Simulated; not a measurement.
**The series with 17 electrons, Cl to U⁷⁵⁺**

One table from this session's results is given with a row withheld; the runs are named, their logs left out.

Program: a radial shooting solver on a logarithmic mesh, Libxc functionals. Level of theory: scalar-relativistic Kohn-Sham, SCAN, spin-unpolarised, spherical densities, finite nucleus. These are calculated values, not measurements, unless marked.

## The system

```
electrons     : 17
ions          : Cl, Ti⁵⁺, Co¹⁰⁺, Ge¹⁵⁺, Rb²⁰⁺, Mo²⁵⁺, Ag³⁰⁺, Te³⁵⁺, La⁴⁰⁺, Sm⁴⁵⁺, Ho⁵⁰⁺, Hf⁵⁵⁺, Ir⁶⁰⁺, Pb⁶⁵⁺, Fr⁷⁰⁺, U⁷⁵⁺
configuration : [Ne] 3s2 3p5
```

Outer shells as boxes (Hund's rule):

[Ne] 3s2 3p5
```
[Ne] core
3s [↑↓]
3p [↑↓][↑↓][↑ ]
```

Set-up of the first run:

Settings of this run:

```text
Z 17
configuration [Ne] 3s2 3p5
relativity scalar-relativistic
functional scan,scan
spin unpolarised
nucleus finite rms 3.3654 fm
c 137.035999084
```

Steps of the session up to this table: Cl; Ti⁵⁺; Co¹⁰⁺; Ge¹⁵⁺; Rb²⁰⁺; Mo²⁵⁺; Ag³⁰⁺; Te³⁵⁺; La⁴⁰⁺; Sm⁴⁵⁺; Ho⁵⁰⁺; Hf⁵⁵⁺; Ir⁶⁰⁺; Pb⁶⁵⁺; Fr⁷⁰⁺; U⁷⁵⁺.

One of the session's tables, all rows but one given; the rest of the session is left out.

| ion | E (hartree) | ε(1s) (eV) | ε(2p) (eV) | ε(3s) (eV) | ε(3p) (eV) |
| --- | --- | --- | --- | --- | --- |
| Cl | -461.65365 | -2765.9 | -194.84 | -21.643 | -8.924 |
| Ti⁵⁺ | -846.86006 | -4970.9 | -531.06 | -137.23 | -111.11 |
| Co¹⁰⁺ | -1355.26736 | -7884.0 | -1044.1 | -333.74 | -293.22 |
| Ge¹⁵⁺ | -1988.51583 | -11515.3 | -1731.8 | -609.58 | -553.06 |
| Rb²⁰⁺ | -2748.92644 | -15880.9 | -2594.9 | -965.65 | -890.70 |
| Mo²⁵⁺ | -3639.41399 | -21001 | -3635.3 | -1403.6 | -1306.8 |
| Ag³⁰⁺ | -4663.50338 | -26901 | -4855.4 | -1925.8 | -1802.2 |
| Te³⁵⁺ | -5825.38800 | -33612 | -6258.1 | -2535.0 | -2378.1 |
| La⁴⁰⁺ | -7130.0451 | -41168 | -7846.6 | -3234.7 | -3035.9 |
| Sm⁴⁵⁺ | -8583.3019 | -49614 | -9624.8 | -4029.1 | -3777.2 |
| Ho⁵⁰⁺ | -10192.0887 | -59001 | -11596.9 | -4923.0 | -4603.7 |
| Hf⁵⁵⁺ | -11964.5174 | -69390 | -13767.6 | -5922.6 | -5517.5 |
| Ir⁶⁰⁺ | -13910.3228 | -80857 | -16142.1 | -7035.1 | -6520.8 |
| Pb⁶⁵⁺ | ? | ? | ? | ? | ? |
| Fr⁷⁰⁺ | -18369.9393 | -107398 | -21526 | -9635.4 | -8806.2 |
| U⁷⁵⁺ | -20914.2055 | -122715 | -24549 | -11147.1 | -10094.0 |

**Question.** Estimate the row for Pb⁶⁵⁺.

As computed: E (hartree): -16040.9313; ε(1s) (eV): -93491; ε(2p) (eV): -18726.2; ε(3s) (eV): -8269.2; ε(3p) (eV): -7616.1. In the column «E (hartree)» it lies between Fr⁷⁰⁺ (-18369.9393) and Ir⁶⁰⁺ (-13910.3228).

In words: Between Cl and U⁷⁵⁺, 3p binds 1131 times more strongly and its mean radius falls by a factor 13.0. The order of these tabulated levels, which need not hold every outer shell, does not change along the series. The configuration is held, so it need not be the ground state of every ion.

Time and hardware: 16 timed runs behind this needed 0.06 to 0.08 s of wall time each (median 0.07 s), on one thread (processor not recorded).
